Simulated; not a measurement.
**K2TcCl6: densities and their differences**

For K2TcCl6 at its listed geometry, this session asks how the density differs from that of free atoms, which states sit where, how charge passes between sublattices and where a hole goes.

Computed with an electronic-structure code (DFT r2SCAN, scalar-relativistic, plane waves, PAW, unless a step's input says otherwise).

### 1 The structure to begin with

Symmetry: Fm-3m, No. 225, cubic system. Conventional cell: a = 9.825 Å, b = 9.825 Å, c = 9.825 Å, α = 90.00°, β = 90.00°, γ = 90.00°. K (site symmetry -43m) has 12 Cl at 3.48 Å as nearest neighbours. Around Tc (site symmetry m-3m) lie 6 Cl at 2.36 Å. Cl (site symmetry 4mm) has 1 Tc at 2.36 Å as nearest neighbours.

Structure file:

```cif
data_structure
_symmetry_space_group_name_H-M 'P 1'
_symmetry_Int_Tables_number 1
_cell_length_a 6.9477
_cell_length_b 6.9477
_cell_length_c 6.9477
_cell_angle_alpha 60.000
_cell_angle_beta 60.000
_cell_angle_gamma 60.000
_cell_volume 237.14
loop_
_atom_site_label
_atom_site_type_symbol
_atom_site_fract_x
_atom_site_fract_y
_atom_site_fract_z
_atom_site_occupancy
K1 K 0.75000 0.75000 0.75000 1
K2 K 0.25000 0.25000 0.25000 1
Tc1 Tc 0.00000 0.00000 0.00000 1
Cl1 Cl 0.75981 0.24019 0.75981 1
Cl2 Cl 0.24019 0.24019 0.75981 1
Cl3 Cl 0.75981 0.75981 0.24019 1
Cl4 Cl 0.24019 0.75981 0.24019 1
Cl5 Cl 0.24019 0.75981 0.75981 1
Cl6 Cl 0.75981 0.24019 0.24019 1
```

The structure comes from the Materials Project (structure only).

### 2 The base run

input.yaml

```yaml
crystal:
  lattice:
    - [0.0, 4.9127485967, 4.9127485967]
    - [4.9127485967, 0.0, 4.9127485967]
    - [4.9127485967, 4.9127485967, 0.0]
  atoms:
    - { symbol: K, position: [0.75, 0.75, 0.75] }
    - { symbol: K, position: [0.25, 0.25, 0.25] }
    - { symbol: Tc, position: [0.0, 0.0, 0.0], spin: 1.0 }
    - { symbol: Cl, position: [0.75980877, 0.24019123, 0.75980877] }
    - { symbol: Cl, position: [0.24019123, 0.24019123, 0.75980877] }
    - { symbol: Cl, position: [0.75980877, 0.75980877, 0.24019123] }
    - { symbol: Cl, position: [0.24019123, 0.75980877, 0.24019123] }
    - { symbol: Cl, position: [0.24019123, 0.75980877, 0.75980877] }
    - { symbol: Cl, position: [0.75980877, 0.24019123, 0.24019123] }
magnetization:
  spin_polarized: true
basis:
  ecutwfc: 600
  fft_grid_basis: typed
kpoints:
  mp_grid: { grid: [6, 6, 6] }
hamiltonian:
  xc: r2scan
  pseudopotentials: { kind: paw }
scf:
  occupations: { method: gaussian, width: 0.05 }
output:
  forces: true
  stress: true
  eigenvalues: true
  bader: true
  write_density: true
  volumetric_format: npy
  populations: true
  elf: true
```

Started as:

```sh
$ dft run input.yaml --threads 2 --pin off --max-ram 4096MiB --backend cpu --events-out ev --progress --plain --runs-dir out
```

The log of the run (excerpt; [...] marks lines left out):

```text
Warning: RAYON_NUM_THREADS=2 ignored (pool sized by the plan → 2); use --threads N
[...]
Pseudopotentials: kind: paw
Pseudopotential: K, paw, valence charge 9, recommended cutoff 500 eV (meta_gga), K.paw
Pseudopotential: Tc, paw, valence charge 15, recommended cutoff 500 eV (normal), Tc.paw
Pseudopotential: Cl, paw, valence charge 7, recommended cutoff 500 eV (meta_gga), Cl.paw
Functional definition: r2SCAN
[...]
Crystal: 9 atoms, lattice volume = 237.139 Å³
Basis set: ecut = 600 eV, 7823 PW (Γ), exchange–correlation on 240×240×240 points (64 copies of the dense FFT grid, shifted against one another)
Bands: 47, of which v1, the nominal top of the filled ones, is band 38 counted from 1 (37 counted from 0)
[...]
     1      K      8.2454     0.0091
     2     Tc     13.8338     2.5487
     3     Cl      7.4004     0.0687
     4     Cl      7.4004     0.0687
     5     Cl      7.4004     0.0687
     6     Cl      7.4004     0.0687
     7     Cl      7.4004     0.0687
     8     Cl      7.4004     0.0687
  spilling = 0.003640 (of n_electrons = 75.000000)
--- Bader charges: 9 sites ---
  site symbol  charge [e]  shift [e]    m [muB]
     0      K      0.8943     0.0000     0.0066
     1      K      0.8943     0.0000     0.0066
     2     Tc      1.7222     0.0004     2.4669
     3     Cl     -0.5851     0.0001     0.0866
     4     Cl     -0.5851     0.0001     0.0866
     5     Cl     -0.5851     0.0001     0.0866
     6     Cl     -0.5851     0.0001     0.0866
     7     Cl     -0.5851     0.0001     0.0866
     8     Cl     -0.5851     0.0001     0.0866
  estimated error of the sums over rays = 6.2e-5 e
```

Run time: 2.9 min. Hardware: 2 threads of Arm Neoverse N1, shared host; peak memory 1.8 GiB.

### 3 Density, ELF and deformation density

The maps below are laid out on this run's own conventional cell (a, b, c = 9.825, 9.825, 9.825 Å).

Density in a lattice plane of the grid's cell (edges 9.83 and 9.83 Å, at 0.000 of the third edge), which holds Tc and Cl.

Ten even steps from '0' (-0.04 e/Å³) to '9' (6.62 e/Å³):
```
851012220000000002221015
100000000000000000000000
110000000000000000000001
221000000002220000000012
021000000012021000000012
220000000012221000000002
000000000001110000000000
000000000000100000000000
000002221015851012220000
000012012129892121021000
000002221015851012220000
000000000000100000000000
000000000001110000000000
220000000012221000000002
021000000012021000000012
221000000002220000000012
110000000000000000000001
100000000000000000000000
851012220000000002221015
892121021000000012012129
```
Columns run along the first of these edges and rows up along the second, over one cell in 24 and 20 even steps from the bottom left corner. Atoms in the plane (fractional): Tc at (0.00, 0.00), Tc at (0.50, 0.50), Cl at (0.00, 0.24), Cl at (0.50, 0.74), Cl at (0.00, 0.76), Cl at (0.50, 0.26), Cl at (0.26, 0.50), Cl at (0.76, 0.00), Cl at (0.24, 0.00), Cl at (0.74, 0.50).

ELF in the same plane.

Ten even steps from ' ' (0.00) to '@' (0.89):
```
##%%--==@@@@@@@@@@==          ==@@@@@@@@@@==--%%
::::....**@@@@@@**    ..::..    **@@@@@@**....::
@@%%**..  --++--    ++%%%%%%++    --++--  ..**%%
**%%@@**          **@@@@@@@@@@**          **@@%%
::%%@@%%::      ::%%@@%%::%%@@%%::      ::%%@@%%
@@@@@@**          **@@%%**%%@@**          **@@@@
%%%%++    --++--  ..**%%@@%%**..  --++--    ++%%
::..    **@@@@@@**....::::::....**@@@@@@**    ..
      ==@@@@@@@@@@==--%%##%%--==@@@@@@@@@@==    
    ..**@@%%::++@@++==##  ##==++@@++::%%@@**..  
      ==@@@@@@@@@@==--%%##%%--==@@@@@@@@@@==    
::..    **@@@@@@**....::::::....**@@@@@@**    ..
%%%%++    --++--  ..**%%@@%%**..  --++--    ++%%
@@@@@@**          **@@%%**%%@@**          **@@@@
::%%@@%%::      ::%%@@%%::%%@@%%::      ::%%@@%%
**%%@@**          **@@@@@@@@@@**          **@@%%
@@%%**..  --++--    ++%%%%%%++    --++--  ..**%%
::::....**@@@@@@**    ..::..    **@@@@@@**....::
##%%--==@@@@@@@@@@==          ==@@@@@@@@@@==--%%
  ##==++@@++::%%@@**..      ..**@@%%::++@@++==##
```
Columns run along the first of these edges and rows up along the second, over one cell in 24 and 20 even steps from the bottom left corner. Atoms in the plane (fractional): Tc at (0.00, 0.00), Tc at (0.50, 0.50), Cl at (0.00, 0.24), Cl at (0.50, 0.74), Cl at (0.00, 0.76), Cl at (0.50, 0.26), Cl at (0.26, 0.50), Cl at (0.76, 0.00), Cl at (0.24, 0.00), Cl at (0.74, 0.50).

Both are smooth fields of the valence electrons: close to the nuclei they are not physical.

Spin density (up less down) in a lattice plane of the grid's cell (edges 9.83 and 9.83 Å, at 0.000 of the third edge), which holds Tc and Cl.

Values in e/Å³, 12 rows by 12 columns:
```
 0.02  0.11 -0.01  0.03  0.00  0.00  0.00  0.00  0.00  0.03 -0.01  0.11
-0.02 -0.01  0.00  0.00  0.00  0.00 -0.01  0.00  0.00  0.00  0.00 -0.01
 0.00  0.03  0.00  0.00  0.00  0.03  0.00  0.03  0.00  0.00  0.00  0.03
-0.01  0.00  0.00  0.00  0.00 -0.01 -0.02 -0.01  0.00  0.00  0.00  0.00
 0.00  0.00  0.00  0.03 -0.01  0.11  0.02  0.11 -0.01  0.03  0.00  0.00
 0.00  0.00 -0.01  0.00 -0.02  0.02  0.59  0.02 -0.02  0.00 -0.01  0.00
 0.00  0.00  0.00  0.03 -0.01  0.11  0.02  0.11 -0.01  0.03  0.00  0.00
-0.01  0.00  0.00  0.00  0.00 -0.01 -0.02 -0.01  0.00  0.00  0.00  0.00
 0.00  0.03  0.00  0.00  0.00  0.03  0.00  0.03  0.00  0.00  0.00  0.03
-0.02 -0.01  0.00  0.00  0.00  0.00 -0.01  0.00  0.00  0.00  0.00 -0.01
 0.02  0.11 -0.01  0.03  0.00  0.00  0.00  0.00  0.00  0.03 -0.01  0.11
 0.59  0.02 -0.02  0.00 -0.01  0.00  0.00  0.00 -0.01  0.00 -0.02  0.02
```
Columns run along the first of these edges and rows up along the second, over one cell in 12 and 12 even steps from the bottom left corner. Atoms in the plane (fractional): Tc at (0.00, 0.00), Tc at (0.50, 0.50), Cl at (0.00, 0.24), Cl at (0.50, 0.74), Cl at (0.00, 0.76), Cl at (0.50, 0.26), Cl at (0.26, 0.50), Cl at (0.76, 0.00), Cl at (0.24, 0.00), Cl at (0.74, 0.50).

Outside the cores ELF peaks at 0.90 beside Cl, off the lines to its neighbours, 0.9 Å from Cl; 0.90 in the shell around Cl, 0.8 Å from Cl.

The reference for the deformation density is the superposition of neutral spherical atoms (taken from a run stopped after its first cycle, not shown).

Deformation density: the crystal less neutral atoms. These are valence pseudo-densities (PAW): inside the atomic spheres they are not the true ones.

Deformation density in a lattice plane of the grid's cell (edges 6.95 and 6.95 Å, at 0.240 of the third edge), which holds K and Cl.

Ten even steps from ' ' (-99.01 × 10⁻³ e/Å³) to '@' (62.62 × 10⁻³ e/Å³):
```
++****######****++++++++****######****++========
++##%%####%%%%##****++++**##%%%%%%####%%**++====
++##@@##==**@@@@##****++****##@@@@**==##@@##++==
++##%%##::..++@@%%##**++++**##%%@@**..::**%%##++
++**####==::  ::******++++++******==  ..--####**
++++**####**##++++++**++++++++**++++==########**
**++++**##%%@@@@##****++++++++++++****%%@@@@%%##
**++++++**##%%%%%%##**++++++++++++++**##%%%%%%##
**++++++++****####****++++++++++++++++****####**
++++++++++++++********++++++++++++++++++********
++++++++++++++++++++++++++****++++++****++++++++
++++++******++++++++++++********************++++
++++++**********++++++++****####**++**####****++
++++++**++====++**++++++****%%@@%%==--%%@@%%##**
++++++**++==  --++**++++++**##@@@@**  ==@@@@##**
**++++++**++====++**++++++++**##%%**::..==##%%##
**++++++++************++++++++**####++====**####
++++++++++++++******++++++++++++****##%%@@%%##**
++++++++++++++++++++++++++++++++++++**##%%%%##**
++++++******++++++++++++++******++++++++++++++++
```
Columns run along the first of these edges and rows up along the second, over one cell in 24 and 20 even steps from the bottom left corner. Atoms in the plane (fractional): K at (0.25, 0.25), Cl at (0.76, 0.76), Cl at (0.24, 0.76), Cl at (0.76, 0.24).

Where does charge go when the atoms form this crystal?

Cl–Tc (2.36 Å): Δρ is +0.08 e/Å³ at the midpoint.
Cl–K (3.48 Å): Δρ is about zero at the midpoint, with little build-up between the atoms.
In all about 0.18 e an atom is rearranged against the free atoms.
Bader charges: K +0.89, Tc +1.72 and Cl −0.58 e.

### 4 Energy-resolved densities and projections

The windows are set from the levels of the base run, in eV from its Fermi level.

input.yaml

```yaml
crystal:
  lattice:
    - [0.0, 4.9127485967, 4.9127485967]
    - [4.9127485967, 0.0, 4.9127485967]
    - [4.9127485967, 4.9127485967, 0.0]
  atoms:
    - { symbol: K, position: [0.75, 0.75, 0.75] }
    - { symbol: K, position: [0.25, 0.25, 0.25] }
    - { symbol: Tc, position: [0.0, 0.0, 0.0], spin: 2.07 }
    - { symbol: Cl, position: [0.75980877, 0.24019123, 0.75980877], spin: 0.05 }
    - { symbol: Cl, position: [0.24019123, 0.24019123, 0.75980877], spin: 0.05 }
    - { symbol: Cl, position: [0.75980877, 0.75980877, 0.24019123], spin: 0.05 }
    - { symbol: Cl, position: [0.24019123, 0.75980877, 0.24019123], spin: 0.05 }
    - { symbol: Cl, position: [0.24019123, 0.75980877, 0.75980877], spin: 0.05 }
    - { symbol: Cl, position: [0.75980877, 0.24019123, 0.24019123], spin: 0.05 }
magnetization:
  spin_polarized: true
basis:
  ecutwfc: 600
  fft_grid_basis: typed
kpoints:
  mp_grid: { grid: [6, 6, 6] }
hamiltonian:
  xc: r2scan
  pseudopotentials: { kind: paw }
scf:
  occupations: { method: gaussian, width: 0.05 }
  n_extra_bands: 12
output:
  forces: true
  stress: false
  eigenvalues: true
  bader: false
  write_density: false
  volumetric_format: npy
  populations: true
  band_densities:
    - { e_range: [-1.56, -0.95] }
    - { e_range: [0.94, 1.55] }
    - { e_range: [0.92, 3.38] }
    - { e_range: [-3.11, -0.93] }
    - { e_range: [-5.65, -3.45] }
    - { e_range: [-13.19, -13.05] }
  dos:
    e_range: [-30, 8]
    de: 0.02
    method: { smearing: { sigma: 0.03, scheme: gaussian } }
    projected: { site_lists: { Cl: [Cl], K: [K], Tc: [Tc] } }
checkpoint:
  read: start.run
  write: ck
  compress: false
  write_wavefunctions: false
  write_every: 100000
```

Started as:

```sh
$ dft run input.yaml --threads 2 --pin off --max-ram 4096MiB --backend cpu --events-out ev --progress --plain --runs-dir out
```

The log of the run (excerpt; [...] marks lines left out):

```text
Warning: checkpoint.read: spin seed differs: saved 590aa3bd8227…, current 5da264522ded…; the loaded state replaces the seed-built initial guess (but the starting_ns of a DFT+U solve that opens without the state's occupation matrices), so the run may converge into the producing seed's [...]
Warning: RAYON_NUM_THREADS=2 ignored (pool sized by the plan → 2); use --threads N
scf.n_extra_bands = 12 over 38 filled bands (N_el = 75.0): the run solves 50 bands
[...]
Pseudopotentials: kind: paw
Pseudopotential: K, paw, valence charge 9, recommended cutoff 500 eV (meta_gga), K.paw
[...]
  spilling = 0.003640 (of n_electrons = 75.000000)
--- Band densities, each state counted as filled ---
  window                                       electrons  max residual (eV)  cut levels
  e_range: [-1.56, -0.95]            2.930556 + 0.342593             4.6e-6           0
  e_range: [0.94, 1.55]              0.000000 + 3.000000             1.2e-4           0
  e_range: [0.92, 3.38]              2.000000 + 5.000000             1.2e-4           0
  e_range: [-3.11, -0.93]           12.000000 + 9.000000             4.6e-6           0
  e_range: [-5.65, -3.45]            9.000000 + 9.000000             4.7e-6           0
  e_range: [-13.19, -13.05]          6.000000 + 6.000000             1.9e-6           0
```

Wall time 62 s (2 threads of Arm Neoverse N1, shared host); peak memory 1.8 GiB.

```csv
window (eV from the valence-band maximum),what it holds,electrons a cell,main Löwdin character
−12.23 to −12.09 eV,a separate group of bands (semicore or deep states),12.00,K 3p (over 95 %)
−4.7 to −2.5 eV,a separate group of bands,18.00,Cl 3p (75 %) and Tc 4d (20 %)
−2.1 to 0.0 eV,the whole upper valence band,21.00,Cl 3p (90 %)
−0.6 to 0.0 eV,the top of the valence band,3.27,Cl 3p (55 %) and Tc 4d (45 %)
+1.9 to +4.3 eV,a separate group of bands,7.00,Tc 4d (65 %) and Cl 3p (35 %)
+1.9 to +2.5 eV,the bottom of the conduction band,3.00,Tc 4d (80 %) and Cl 3p (20 %)
```

Density of the top of the valence band, scaled to one electron a cell, in a lattice plane of the grid's cell (edges 6.95 and 6.95 Å, at 0.240 of the third edge), which holds K and Cl.

Ten even steps from '0' (0.07 × 10⁻³ per Å³) to '9' (27.36 × 10⁻³ per Å³):
```
000111100000001110001221
100244320000012443100122
100258952000012698420011
000233795100001488322000
000243145210000245125300
000148964210000023589620
000024885210000001378631
000001233210000000123321
000000011100000000001110
000000000000000000000000
000000000000000000000000
000000000000001111110000
000000000000012344432100
000000000000012685586310
000000000000001598169620
000000000000000258427731
000000000000000013433421
000000000000000000111100
000000000000000000000000
000000000000000000000100
```
Columns run along the first of these edges and rows up along the second, over one cell in 24 and 20 even steps from the bottom left corner. Atoms in the plane (fractional): K at (0.25, 0.25), Cl at (0.76, 0.76), Cl at (0.24, 0.76), Cl at (0.76, 0.24).

Projected on a minimal set of atomic orbitals (Löwdin), they are Cl 3p (55 %) and Tc 4d (45 %). In space (atomic cells sized by Bader volumes) the density divides as Cl about 60 %, Tc about 40 % and K little. It nearly vanishes midway along Cl–Tc contacts. It nearly vanishes midway along Cl–K contacts. Its net spin polarisation is +79 % (up less down). The states are tightly held on the atoms.

### 5 The crystal without its K atoms

The atoms left keep their places in the same cell.

input.yaml

```yaml
crystal:
  lattice:
    - [0.0, 4.9127485967, 4.9127485967]
    - [4.9127485967, 0.0, 4.9127485967]
    - [4.9127485967, 4.9127485967, 0.0]
  atoms:
    - { symbol: Tc, position: [0.0, 0.0, 0.0], spin: 2.07 }
    - { symbol: Cl, position: [0.75980877, 0.24019123, 0.75980877], spin: 1.0 }
    - { symbol: Cl, position: [0.24019123, 0.24019123, 0.75980877], spin: 1.0 }
    - { symbol: Cl, position: [0.75980877, 0.75980877, 0.24019123], spin: 1.0 }
    - { symbol: Cl, position: [0.24019123, 0.75980877, 0.24019123], spin: 1.0 }
    - { symbol: Cl, position: [0.24019123, 0.75980877, 0.75980877], spin: 1.0 }
    - { symbol: Cl, position: [0.75980877, 0.24019123, 0.24019123], spin: 1.0 }
magnetization:
  spin_polarized: true
basis:
  ecutwfc: 600
  fft_grid_basis: typed
kpoints:
  mp_grid: { grid: [6, 6, 6] }
hamiltonian:
  xc: r2scan
  pseudopotentials: { kind: paw }
scf:
  occupations: { method: gaussian, width: 0.1 }
output:
  forces: true
  stress: true
  eigenvalues: true
  bader: true
  write_density: true
  volumetric_format: npy
  populations: true
```

Started as:

```sh
$ dft run input.yaml --threads 2 --pin off --max-ram 4096MiB --backend cpu --events-out ev --progress --plain --runs-dir out
```

The log of the run (excerpt; [...] marks lines left out):

```text
Warning: RAYON_NUM_THREADS=2 ignored (pool sized by the plan → 2); use --threads N
[...]
Pseudopotentials: kind: paw
Pseudopotential: Tc, paw, valence charge 15, recommended cutoff 500 eV (normal), Tc.paw
Pseudopotential: Cl, paw, valence charge 7, recommended cutoff 500 eV (meta_gga), Cl.paw
Functional definition: r2SCAN
[...]
Crystal: 7 atoms, lattice volume = 237.139 Å³
[...]
     5     Cl      7.1670    -0.0291
     6     Cl      7.1670    -0.0291
  spilling = 0.003869 (of n_electrons = 57.000000)
--- Bader charges: 7 sites ---
  site symbol  charge [e]  shift [e]    m [muB]
     0     Tc      1.8627     0.0007     1.1312
     1     Cl     -0.3104     0.0001    -0.0217
     2     Cl     -0.3105     0.0001    -0.0217
     3     Cl     -0.3104     0.0001    -0.0217
     4     Cl     -0.3105     0.0001    -0.0217
     5     Cl     -0.3104     0.0001    -0.0217
     6     Cl     -0.3105     0.0001    -0.0217
  estimated error of the sums over rays = 9.0e-5 e
```

It took 2.4 min on 2 threads of Arm Neoverse N1, shared host; peak memory 1.7 GiB.

### 6 The K sublattice alone

The atoms left keep their places in the same cell.

input.yaml

```yaml
crystal:
  lattice:
    - [0.0, 4.9127485967, 4.9127485967]
    - [4.9127485967, 0.0, 4.9127485967]
    - [4.9127485967, 4.9127485967, 0.0]
  atoms:
    - { symbol: K, position: [0.75, 0.75, 0.75] }
    - { symbol: K, position: [0.25, 0.25, 0.25] }
basis:
  ecutwfc: 500
  fft_grid_basis: typed
kpoints:
  mp_grid: { grid: [6, 6, 6] }
hamiltonian:
  xc: r2scan
  pseudopotentials: { kind: paw }
scf:
  occupations: { method: gaussian, width: 0.1 }
output:
  forces: true
  stress: true
  eigenvalues: true
  bader: true
  write_density: true
  volumetric_format: npy
```

Started as:

```sh
$ dft run input.yaml --threads 2 --pin off --max-ram 4096MiB --backend cpu --events-out ev --progress --plain --runs-dir out
```

The log of the run (excerpt; [...] marks lines left out):

```text
Warning: RAYON_NUM_THREADS=2 ignored (pool sized by the plan → 2); use --threads N
[...]
Pseudopotentials: kind: paw
Pseudopotential: K, paw, valence charge 9, recommended cutoff 500 eV (meta_gga), K.paw
Functional definition: r2SCAN
[...]
Crystal: 2 atoms, lattice volume = 237.139 Å³
Basis set: ecut = 500 eV, 5985 PW (Γ), exchange–correlation on 216×216×216 points (64 copies of the dense FFT grid, shifted against one another)
[...]
       -0.000000      -0.527440      -0.000000
       -0.000000      -0.000000      -0.527440
  P = ⅓ Tr σ = -0.5274 GPa (-5.274 kbar)
--- Band table (eV; the first three rows and the last of 16) ---
  k-point 0: bands = ["-33.7835", "-33.7815", "-16.4805", "-16.4805", "-16.4805", "-16.4634", "-16.4634", "-16.4634", "-1.4271", "2.7907", "2.7907", "2.7907", "3.3720"]
[...]
--- Bader charges: 2 sites ---
  site symbol  charge [e]  shift [e]
     0      K      0.0000     0.0000
     1      K      0.0000     0.0000
  estimated error of the sums over rays = 8.2e-7 e
```

It took 14 s on 2 threads of Arm Neoverse N1, shared host; peak memory 1 GiB.

(Continued in part 2 of 2.)
